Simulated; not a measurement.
# CdS2: a trial structure relaxed, part 2 of 3

Aim: relax CdS2 from this start, structure listed in a database for this formula (Pa-3, No. 205), and see where it ends.

DFT PBE, scalar-relativistic, plane waves, PAW. The steps go on from the part before.

### Step 3. Full relaxation

Input file input.yaml:

```yaml
crystal:
  lattice:
    - [6.35345105, 0.0, 0.0]
    - [0.0, 6.35345105, 0.0]
    - [0.0, 0.0, 6.35345105]
  atoms:
    - { symbol: Cd, position: [0.5, 0.5, 0.0] }
    - { symbol: Cd, position: [0.5, 0.0, 0.5] }
    - { symbol: Cd, position: [0.0, 0.5, 0.5] }
    - { symbol: Cd, position: [0.0, 0.0, 0.0] }
    - { symbol: S, position: [0.09419376, 0.90580624, 0.40580624] }
    - { symbol: S, position: [0.90580624, 0.40580624, 0.09419376] }
    - { symbol: S, position: [0.40580624, 0.09419376, 0.90580624] }
    - { symbol: S, position: [0.59419376, 0.59419376, 0.59419376] }
    - { symbol: S, position: [0.90580624, 0.09419376, 0.59419376] }
    - { symbol: S, position: [0.09419376, 0.59419376, 0.90580624] }
    - { symbol: S, position: [0.59419376, 0.90580624, 0.09419376] }
    - { symbol: S, position: [0.40580624, 0.40580624, 0.40580624] }
basis:
  ecutwfc: 420
kpoints:
  mp_grid: { grid: [4, 4, 4] }
hamiltonian:
  xc: pbe
scf:
  occupations: { method: gaussian, width: 0.02 }
output:
  forces: true
  stress: true
  eigenvalues: true
relax:
  adjacent_minimum: "off"
  f_tol: 0.01
  max_steps: 80
  cell: { stress_tol: 0.05 }
```

The run is started by

```
dft run input.yaml --threads 1 --pin off --max-ram 2560MiB --backend cpu --events-out ev --progress --plain --runs-dir out
```

Log:

```text
Warning: RAYON_NUM_THREADS=1 ignored (pool sized by the plan → 1); use --threads N
Engine: dft, aarch64-unknown-linux-gnu
Pseudopotentials: kind: paw
Pseudopotential: Cd, paw, valence charge 20, recommended cutoff 420 eV (normal), Cd.paw
Pseudopotential: S, paw, valence charge 6, recommended cutoff 420 eV (normal), S.paw
Functional definition: PBE
  parameter kappa = 0.804
  parameter beta = 0.06672455060314922
  exchange = pbe_x(kappa = kappa, mu = beta*pi^2/3)
  correlation = pbe_c(beta = beta)
Crystal: 12 atoms, lattice volume = 256.466 Å³
Basis set: ecut = 420 eV, 4945 PW (Γ), exchange–correlation on 90×90×90 points (8 copies of the dense FFT grid, shifted against one another)
Bands: 77, of which v1, the nominal top of the filled ones, is band 64 counted from 1 (63 counted from 0)
Symmetry: 24 space group operations
Space group: Pa-3 (ITA 205), of the structure as read, at distance tolerance 6.4e-5 Å
k-points: 11 of 64
Non-local potential: Cd, projectors of the file, l = 0: 3, l = 1: 2, l = 2: 2, l = 3: 1
Non-local potential: S, projectors of the file, l = 0: 2, l = 1: 2, l = 2: 2
PAW form: soft (Blöchl's): semilocal exchange-correlation on the pseudo side does not see the compensation charge
PAW one-centre angular grid: Cd, 590 points (default); XC on 64 Gauss nodes
PAW one-centre angular grid: S, 110 points (default); XC on 64 Gauss nodes
Initial density: superposition of atomic densities (neutral atoms: chi_scale 0, normalization atom), corrected by the library's trained network
Initial wavefunctions: pseudopotential atomic-orbital guess
Functional: x = pbe(κ = 0.804, μ = 0.2195149727645171), c = pbe(β = 0.06672455060314922)
SCF iter   1: F=—  HF=-40238.337184 eV  |F-HF|=—  |Δ(HF+E_count)|=         —  Δρ=1.41e-3  dr2=2.47e-3  ethr=1.77e-3  ⟨swp⟩=7.4  Hψ=3470  notcnv=0  defer=8
preconditioner: auto → Resta (q_TF=auto, 2.430 Å⁻¹)  ε∞=5.6  [insulator: Δε(μ)=1.234 eV  Ē_g=10.640 eV  σ=0.020 eV  W_gap=1.00  n_scr=80 (ndim 8)  ℏωp=22.7 eV  f_vac=0.013  D(μ)=0.00/eV (n_scr^D=0)  ε∞_Penn≈5.6]
SCF iter   2: F=—  HF=-40238.337044 eV  |F-HF|=—  |Δ(HF+E_count)|=   1.41e-4  Δρ=8.17e-4  dr2=8.72e-4  ethr=1.93e-6  ⟨swp⟩=2.1  Hψ=1454  notcnv=0  defer=45
SCF iter   3: F=—  HF=-40238.338109 eV  |F-HF|=—  |Δ(HF+E_count)|=   1.07e-3  Δρ=1.22e-4  dr2=3.53e-5  ethr=6.81e-7  ⟨swp⟩=2.0  Hψ=1312  notcnv=0  defer=45
SCF iter   4: F=—  HF=-40238.338026 eV  |F-HF|=—  |Δ(HF+E_count)|=   8.27e-5  Δρ=5.55e-5  dr2=6.65e-6  ethr=2.76e-8  ⟨swp⟩=2.0  Hψ=1051  notcnv=0  defer=45
SCF iter   5: F=—  HF=-40238.338035 eV  |F-HF|=—  |Δ(HF+E_count)|=   8.77e-6  Δρ=1.59e-5  dr2=5.51e-7  ethr=5.20e-9  ⟨swp⟩=2.0  Hψ=1313  notcnv=0  defer=45
SCF iter   6: F=-40238.338035 eV  HF=-40238.338035 eV  |F-HF|=9.75e-9  |Δ(HF+E_count)|=   1.73e-8  Δρ=6.42e-6  dr2=9.30e-8  ethr=7.81e-11  ⟨swp⟩=9.7  Hψ=3554  notcnv=0
SCF 1 converged in 6 iterations: F = -40238.338035 eV  dr2 = 9.30e-8
relax step   1: F+E_penalty+E_count = -40238.33803498 eV  Δ(F+E_penalty+E_count) = +0.000e0 eV  max|allowed force component| = 1.393e-1 eV/Å  Δτ_max = 0.0000 Å  P = +1.688 GPa  Ω = 256.466 Å³  (6 SCF iters, dr2 threshold 1.00e-7 eV, accepted)
Crystal: 12 atoms, lattice volume = 265.296 Å³
Basis set: ecut = 420 eV, 5185 PW (Γ), exchange–correlation on 90×90×90 points (8 copies of the dense FFT grid, shifted against one another)
Initial density: handed on by an earlier stage of this run
Initial wavefunctions: those handed on with the density
iter 1 solved again at ethr=4.66e-6 eV; its pass at ethr=3.10e-3 eV (dr2=5.96e-3 eV) is discarded
SCF iter   1: F=—  HF=-40238.364364 eV  |F-HF|=—  |Δ(HF+E_count)|=         —  Δρ=1.30e-3  dr2=5.50e-3  ethr=4.66e-6  ⟨swp⟩=2.5  Hψ=3553  notcnv=0
preconditioner: auto → Resta (q_TF=auto, 2.416 Å⁻¹)  ε∞=5.5  [insulator: Δε(μ)=1.204 eV  Ē_g=10.492 eV  σ=0.020 eV  W_gap=1.00  n_scr=80 (ndim 8)  ℏωp=22.3 eV  f_vac=0.019  D(μ)=0.00/eV (n_scr^D=0)  ε∞_Penn≈5.5]
SCF iter   2: F=—  HF=-40238.363317 eV  |F-HF|=—  |Δ(HF+E_count)|=   1.05e-3  Δρ=7.89e-4  dr2=1.97e-3  ethr=4.30e-6  ⟨swp⟩=1.0  Hψ=847  notcnv=0
SCF iter   3: F=—  HF=-40238.363010 eV  |F-HF|=—  |Δ(HF+E_count)|=   3.07e-4  Δρ=1.75e-4  dr2=1.21e-4  ethr=1.54e-6  ⟨swp⟩=2.0  Hψ=997  notcnv=0
SCF iter   4: F=—  HF=-40238.362968 eV  |F-HF|=—  |Δ(HF+E_count)|=   4.20e-5  Δρ=7.40e-5  dr2=1.28e-5  ethr=9.44e-8  ⟨swp⟩=2.4  Hψ=1283  notcnv=0
SCF iter   5: F=-40238.362986 eV  HF=-40238.362985 eV  |F-HF|=1.20e-6  |Δ(HF+E_count)|=   1.68e-5  Δρ=1.83e-5  dr2=7.82e-7  ethr=9.37e-10  ⟨swp⟩=3.9  Hψ=3575  notcnv=0
SCF 2 converged in 5 iterations: F = -40238.362986 eV  dr2 = 7.82e-7
relax step   2: F+E_penalty+E_count = -40238.36298598 eV  Δ(F+E_penalty+E_count) = -2.495e-2 eV  max|allowed force component| = 6.505e-2 eV/Å  Δτ_max = 0.0039 Å  P = -0.453 GPa  Ω = 265.296 Å³  energy of the carried Pulay correction = -1.690e-3 eV  (5 SCF iters, dr2 threshold 1.20e-6 eV, accepted)
Crystal: 12 atoms, lattice volume = 262.670 Å³
Basis set: ecut = 420 eV, 5137 PW (Γ), exchange–correlation on 90×90×90 points (8 copies of the dense FFT grid, shifted against one another)
iter 1 solved again at ethr=1.37e-6 eV; its pass at ethr=3.10e-3 eV (dr2=1.75e-3 eV) is discarded
SCF iter   1: F=—  HF=-40238.370761 eV  |F-HF|=—  |Δ(HF+E_count)|=         —  Δρ=5.86e-4  dr2=8.46e-4  ethr=1.37e-6  ⟨swp⟩=2.2  Hψ=3557  notcnv=0
preconditioner: auto → Resta (q_TF=auto, 2.420 Å⁻¹)  ε∞=5.5  [insulator: Δε(μ)=1.213 eV  Ē_g=10.534 eV  σ=0.020 eV  W_gap=1.00  n_scr=80 (ndim 8)  ℏωp=22.4 eV  f_vac=0.014  D(μ)=0.00/eV (n_scr^D=0)  ε∞_Penn≈5.5]
SCF iter   2: F=—  HF=-40238.370588 eV  |F-HF|=—  |Δ(HF+E_count)|=   1.72e-4  Δρ=3.12e-4  dr2=2.12e-4  ethr=6.61e-7  ⟨swp⟩=2.4  Hψ=1080  notcnv=0
SCF iter   3: F=—  HF=-40238.370464 eV  |F-HF|=—  |Δ(HF+E_count)|=   1.25e-4  Δρ=6.33e-5  dr2=1.53e-5  ethr=1.66e-7  ⟨swp⟩=2.0  Hψ=1037  notcnv=0
SCF iter   4: F=—  HF=-40238.370466 eV  |F-HF|=—  |Δ(HF+E_count)|=   2.04e-6  Δρ=3.19e-5  dr2=2.03e-6  ethr=1.19e-8  ⟨swp⟩=2.1  Hψ=1347  notcnv=0
SCF iter   5: F=-40238.370466 eV  HF=-40238.370466 eV  |F-HF|=2.93e-7  |Δ(HF+E_count)|=   4.78e-7  Δρ=8.59e-6  dr2=1.59e-7  ethr=4.00e-10  ⟨swp⟩=5.5  Hψ=3371  notcnv=0
SCF 3 converged in 5 iterations: F = -40238.370466 eV  dr2 = 1.59e-7
relax step   3: F+E_penalty+E_count = -40238.37046631 eV  Δ(F+E_penalty+E_count) = -7.480e-3 eV  max|allowed force component| = 1.417e-2 eV/Å  Δτ_max = 0.0057 Å  P = -0.010 GPa  Ω = 262.670 Å³  energy of the carried Pulay correction = -1.193e-3 eV  (5 SCF iters, dr2 threshold 5.12e-7 eV, accepted)
Crystal: 12 atoms, lattice volume = 262.475 Å³
iter 1 solved again at ethr=1.44e-8 eV; its pass at ethr=3.10e-3 eV (dr2=1.84e-5 eV) is discarded
SCF iter   1: F=—  HF=-40238.370687 eV  |F-HF|=—  |Δ(HF+E_count)|=         —  Δρ=8.46e-5  dr2=1.65e-5  ethr=1.44e-8  ⟨swp⟩=3.0  Hψ=3338  notcnv=0
preconditioner: auto → Resta (q_TF=auto, 2.421 Å⁻¹)  ε∞=5.5  [insulator: Δε(μ)=1.214 eV  Ē_g=10.530 eV  σ=0.020 eV  W_gap=1.00  n_scr=80 (ndim 8)  ℏωp=22.5 eV  f_vac=0.014  D(μ)=0.00/eV (n_scr^D=0)  ε∞_Penn≈5.5]
SCF iter   2: F=—  HF=-40238.370711 eV  |F-HF|=—  |Δ(HF+E_count)|=   2.41e-5  Δρ=4.21e-5  dr2=3.36e-6  ethr=1.29e-8  ⟨swp⟩=2.0  Hψ=1067  notcnv=0
SCF iter   3: F=—  HF=-40238.370615 eV  |F-HF|=—  |Δ(HF+E_count)|=   9.57e-5  Δρ=9.47e-6  dr2=2.70e-7  ethr=2.62e-9  ⟨swp⟩=2.0  Hψ=1067  notcnv=0
SCF iter   4: F=—  HF=-40238.370616 eV  |F-HF|=—  |Δ(HF+E_count)|=   1.35e-7  Δρ=4.63e-6  dr2=4.05e-8  ethr=2.11e-10  ⟨swp⟩=2.0  Hψ=1285  notcnv=0
SCF iter   5: F=-40238.370616 eV  HF=-40238.370616 eV  |F-HF|=5.05e-9  |Δ(HF+E_count)|=   9.09e-9  Δρ=1.18e-6  dr2=2.95e-9  ethr=9.80e-12  ⟨swp⟩=4.0  Hψ=2780  notcnv=0
SCF 4 converged in 5 iterations: F = -40238.370616 eV  dr2 = 2.95e-9
relax step   4: F+E_penalty+E_count = -40238.37061553 eV  Δ(F+E_penalty+E_count) = -1.492e-4 eV  max|allowed force component| = 7.596e-4 eV/Å  Δτ_max = 0.0010 Å  P = +0.004 GPa  Ω = 262.475 Å³  energy of the carried Pulay correction = -1.156e-3 eV  (5 SCF iters, dr2 threshold 1.25e-8 eV, accepted)
Initial wavefunctions: pseudopotential atomic-orbital guess (no wavefunctions were taken with the density)
iter 1 solved again at ethr=1.11e-7 eV; its pass at ethr=3.10e-3 eV (dr2=1.43e-4 eV) is discarded
SCF iter   1: F=—  HF=-40238.371848 eV  |F-HF|=—  |Δ(HF+E_count)|=         —  Δρ=4.42e-5  dr2=8.91e-7  ethr=1.11e-7  ⟨swp⟩=3.3  Hψ=5634  notcnv=0
SCF iter   2: F=—  HF=-40238.371758 eV  |F-HF|=—  |Δ(HF+E_count)|=   9.00e-5  Δρ=2.04e-5  dr2=2.25e-7  ethr=6.96e-10  ⟨swp⟩=2.0  Hψ=1492  notcnv=0
SCF iter   3: F=—  HF=-40238.371758 eV  |F-HF|=—  |Δ(HF+E_count)|=   3.86e-7  Δρ=5.80e-6  dr2=1.89e-8  ethr=1.76e-10  ⟨swp⟩=2.5  Hψ=1333  notcnv=0
SCF iter   4: F=—  HF=-40238.371758 eV  |F-HF|=—  |Δ(HF+E_count)|=   2.68e-8  Δρ=4.22e-7  dr2=2.98e-10  ethr=1.47e-11  ⟨swp⟩=2.4  Hψ=1256  notcnv=0
SCF iter   5: F=-40238.371758 eV  HF=-40238.371758 eV  |F-HF|=5.09e-11  |Δ(HF+E_count)|=  3.57e-10  Δρ=7.67e-8  dr2=2.54e-11  ethr=1.00e-12  ⟨swp⟩=4.5  Hψ=2831  notcnv=0
SCF 5 converged in 5 iterations: F = -40238.371758 eV  dr2 = 2.54e-11
relax step   5: F+E_penalty+E_count = -40238.37175844 eV  Δ(F+E_penalty+E_count) = -1.143e-3 eV  max|allowed force component| = 7.370e-4 eV/Å  Δτ_max = 0.0000 Å  P = +0.002 GPa  Ω = 262.475 Å³  stress off target by 1.97e-3 GPa  SCF on the basis re-selected at this cell (its energy is not comparable with the rows above)  (5 SCF iters)
basis re-selected at this cell: Δ(F+E_penalty+E_count) = -1.143e-3 eV, ΔP = -0.002 GPa vs the last step (what re-selecting the basis moved, of the pressure what is left beyond the Pulay correction that the steps carried, after the strain that the cell walked since its last selection, with what the two solves' SCF thresholds leave and, on support functions, any second-order correction that the steps lacked; it is no measure of the basis error at this ecutwfc). This SCF's stress stands 1.97e-3 GPa from its target on what of the cell is left free (relax.cell.stress_tol is 5.00e-2 GPa) and its largest allowed force component is 7.37e-4 eV/Å (relax.f_tol is 1.00e-2 eV/Å): within both
SCF converged after 5 iterations
Free energy (F): -40238.371758 eV
Harris-Foulkes:  -40238.371758 eV  (|F-HF|=5.09e-11)
Internal energy: -40238.371758 eV  (E = F + TS)
E sigma→0 (E₀):  -40238.371758 eV
Fermi energy:    8.714729 eV
--- Per-component energies (eV) ---
  E_band       = -1962.282633
  E_kinetic    = 2869.069549
  E_local      = -16387.721153  (includes V_loc(G=0)·N_el)
  E_nonlocal   = 366.319443
  E_hartree    = 7488.494075
  E_xc         = -1479.647623
  E_vxc        = -1580.471595  (∫ρ·V_xc dr)
  E_paw        = -21139.240541  (= ΣΔE_a)
  E_vpaw       = -2206.466875  (= ΣTr[D̂ρ^β])
  E_aug_tail   = 0.000069  (compensation charges beyond the density's cutoff)
  E_ewald      = -11955.645576
  E_smearing   = -0.000000  (= −TS)
  E_closure    = 0.000000  (closes the sum)
  Σ components = -40238.371758   (vs F -40238.371758, Δ=0.00e0)
--- Forces (eV/Å), atoms counted from 1 ---
  atom   1  Cd     0.00000000    -0.00000000     0.00000000
  atom   2  Cd    -0.00000000     0.00000000     0.00000000
  atom   3  Cd     0.00000000    -0.00000000    -0.00000000
  atom   4  Cd    -0.00000000     0.00000000     0.00000000
  atom   5  S      0.00073701    -0.00073701    -0.00073701
  atom   6  S     -0.00073701    -0.00073701     0.00073701
  atom   7  S     -0.00073701     0.00073701    -0.00073701
  atom   8  S      0.00073701     0.00073701     0.00073701
  atom   9  S     -0.00073701     0.00073701     0.00073701
  atom  10  S      0.00073701     0.00073701    -0.00073701
  atom  11  S      0.00073701    -0.00073701     0.00073701
  atom  12  S     -0.00073701    -0.00073701    -0.00073701
  max |Σ_I F_I| component: 4.74e-17 eV/Å
--- Stress (GPa, compression-positive) ---
        0.001974      -0.000000      -0.000000
       -0.000000       0.001974       0.000000
       -0.000000       0.000000       0.001974
  P = ⅓ Tr σ = 0.0020 GPa (0.020 kbar)
--- Band table (eV; the first three rows and the last of 11) ---
  k-point 0: bands = ["-94.0266", "-94.0266", "-94.0266", "-94.0266", "-55.1028", "-55.1028", "-55.1028", "-55.1028", "-55.1028", "-55.1027", "-55.1027", "-55.1027", "-55.1010", "-55.1010", "-55.1010", "-55.1010", "-7.2132", "-6.7047", "-6.7047", "-6.7047", "-3.0778", "-3.0778", "-3.0778", "-2.7516", "-0.2908", "-0.2908", "-0.2908", "-0.2392", "-0.2392", "-0.2214", "-0.2214", "-0.2214", "-0.0002", "-0.0002", "-0.0002", "0.0701", "0.0701", "0.0814", "0.0814", "0.0814", "0.0906", "0.1284", "0.1284", "0.1284", "2.4198", "3.2315", "3.2315", "3.2315", "3.3012", "3.3012", "3.3012", "3.8195", "3.8195", "4.4127", "4.4127", "4.4127", "4.7059", "4.7059", "4.7059", "7.6540", "7.6540", "7.6540", "8.1077", "8.1077", "9.6680", "10.1265", "10.5762", "10.5762", "10.5762", "12.2688", "12.2688", "12.2688", "13.4658", "13.4658", "13.4658", "14.1189", "14.1189"]
  k-point 1: bands = ["-94.0266", "-94.0266", "-94.0266", "-94.0266", "-55.1028", "-55.1028", "-55.1028", "-55.1028", "-55.1027", "-55.1027", "-55.1027", "-55.1027", "-55.1010", "-55.1010", "-55.1010", "-55.1010", "-7.1337", "-6.7709", "-6.6881", "-6.6879", "-3.1466", "-3.1282", "-3.1020", "-2.8849", "-0.2706", "-0.2440", "-0.2394", "-0.2344", "-0.1728", "-0.1533", "-0.1501", "-0.1440", "-0.0158", "0.0016", "0.0033", "0.0512", "0.0600", "0.0625", "0.0630", "0.0815", "0.0825", "0.0878", "0.1070", "0.1087", "2.2719", "2.5642", "2.8159", "3.1347", "3.3449", "3.4705", "3.7736", "4.0320", "4.0741", "4.1975", "4.5859", "4.6214", "4.9052", "5.2464", "5.4201", "7.3150", "7.3857", "7.4140", "7.7343", "8.0536", "9.4022", "10.2079", "10.3342", "10.3485", "10.9470", "11.6344", "11.9879", "12.0091", "13.0917", "13.1675", "13.6006", "14.1021", "14.2310"]
  k-point 2: bands = ["-94.0266", "-94.0266", "-94.0266", "-94.0266", "-55.1028", "-55.1028", "-55.1028", "-55.1028", "-55.1027", "-55.1027", "-55.1027", "-55.1027", "-55.1010", "-55.1010", "-55.1010", "-55.1010", "-6.9459", "-6.9459", "-6.6710", "-6.6710", "-3.1933", "-3.1933", "-3.0683", "-3.0683", "-0.2378", "-0.2378", "-0.2304", "-0.2304", "-0.0628", "-0.0628", "-0.0565", "-0.0565", "0.0081", "0.0081", "0.0095", "0.0095", "0.0280", "0.0280", "0.0347", "0.0347", "0.0803", "0.0803", "0.0824", "0.0824", "2.2315", "2.2315", "2.7951", "2.7951", "3.4180", "3.4180", "3.9462", "3.9462", "4.2283", "4.2283", "4.9479", "4.9479", "5.7610", "5.7610", "6.3524", "6.3524", "6.6902", "6.6902", "7.9031", "7.9031", "9.7606", "9.7606", "10.1190", "10.1190", "11.3400", "11.3400", "11.4542", "11.4542", "12.7917", "12.7917", "13.8380", "13.8380", "14.5385"]
  k-point 10: bands = ["-94.0266", "-94.0266", "-94.0266", "-94.0266", "-55.1028", "-55.1028", "-55.1028", "-55.1028", "-55.1027", "-55.1027", "-55.1027", "-55.1027", "-55.1010", "-55.1010", "-55.1010", "-55.1010", "-6.7402", "-6.7402", "-6.7402", "-6.7402", "-3.4027", "-3.4027", "-3.4027", "-3.4027", "-0.3126", "-0.3126", "-0.3126", "-0.3126", "-0.1565", "-0.1565", "-0.1565", "-0.1565", "0.0224", "0.0224", "0.0224", "0.0224", "0.0662", "0.0662", "0.0662", "0.0662", "0.2797", "0.2797", "0.2797", "0.2797", "3.0156", "3.0156", "3.0156", "3.0156", "3.2631", "3.2631", "3.2631", "3.2631", "5.5747", "5.5747", "5.5747", "5.5747", "6.2039", "6.2039", "6.2039", "6.2039", "6.2582", "6.2582", "6.2582", "6.2582", "10.4764", "10.4764", "10.4764", "10.4764", "10.7540", "10.7540", "10.7540", "10.7540", "12.3349", "12.3349", "12.3349", "12.3349", "14.6747"]
--- Relaxed structure (4 steps of the walk, 4 accepted, 1 SCFs on fresh bases) ---
  F+E_penalty+E_count = -40238.37175844 eV   max|allowed force component| = 7.370e-4 eV/Å   (the final SCF, on the basis selected at the relaxed cell)
  cell:  # Å, volume = 262.4750 Å³
    - [6.402692362032133, 1.0271626370065257e-33, 0.0]
    - [2.5679065925163143e-34, 6.402692362032133, 0.0]
    - [5.135813185032629e-34, 0.0, 6.402692362032133]
  atoms:
    - { symbol: Cd, position: [0.5, 0.5, 1.564271108132709e-20] }
    - { symbol: Cd, position: [0.5, 4.266193931271008e-21, 0.5] }
    - { symbol: Cd, position: [-1.2798581793813049e-20, 0.5, 0.5] }
    - { symbol: Cd, position: [-1.2798581793813094e-20, 4.266193931271033e-21, 1.5642711081327122e-20] }
    - { symbol: S, position: [0.09444825485114362, 0.9055517451488564, 0.40555174514885634] }
    - { symbol: S, position: [0.9055517451488564, 0.40555174514885634, 0.09444825485114362] }
    - { symbol: S, position: [0.40555174514885634, 0.09444825485114362, 0.9055517451488564] }
    - { symbol: S, position: [0.5944482548511437, 0.5944482548511437, 0.5944482548511437] }
    - { symbol: S, position: [0.9055517451488564, 0.09444825485114362, 0.5944482548511437] }
    - { symbol: S, position: [0.09444825485114362, 0.5944482548511437, 0.9055517451488564] }
    - { symbol: S, position: [0.5944482548511437, 0.9055517451488564, 0.09444825485114362] }
    - { symbol: S, position: [0.40555174514885634, 0.40555174514885634, 0.40555174514885634] }
```

Run time: 72 s. Hardware: 1 thread of Arm Neoverse V1, shared host; peak memory 0.55 GiB.

Relaxation path:

| step | E - E(step 1) (eV/cell) | largest force component (eV/Å) | pressure (GPa) | volume (Å³) |
| --- | --- | --- | --- | --- |
| 1 | 0.0000 | 0.1393 | 1.69 | 256.47 |
| 2 | -0.0250 | 0.0651 | -0.45 | 265.30 |
| 3 | -0.0324 | 0.0142 | -0.01 | 262.67 |
| 4 | -0.0326 | 0.0008 | 0.00 | 262.47 |
| 5 | -0.0337 | 0.0007 | 0.00 | 262.47 |

Step 1 is the start. Step 5 repeats the geometry before it on a plane-wave basis chosen anew for that cell, so its energy need not be comparable with the rows above.

|  | before | after | change |
| --- | --- | --- | --- |
| a (Å) | 6.353 | 6.403 | +0.8 % |
| b (Å) | 6.353 | 6.403 | +0.8 % |
| c (Å) | 6.353 | 6.403 | +0.8 % |
| volume (Å³/atom) | 21.37 | 21.87 | +2.3 % |
| shortest distance (Å) | 2.073 | 2.095 | +1.0 % |
| space group (0.01 Å) | Pa-3 | Pa-3 | same |

The run keeps the 24 symmetry operations of the start, so it could not have lowered the symmetry.

(Part 2 of 3 ends here.)
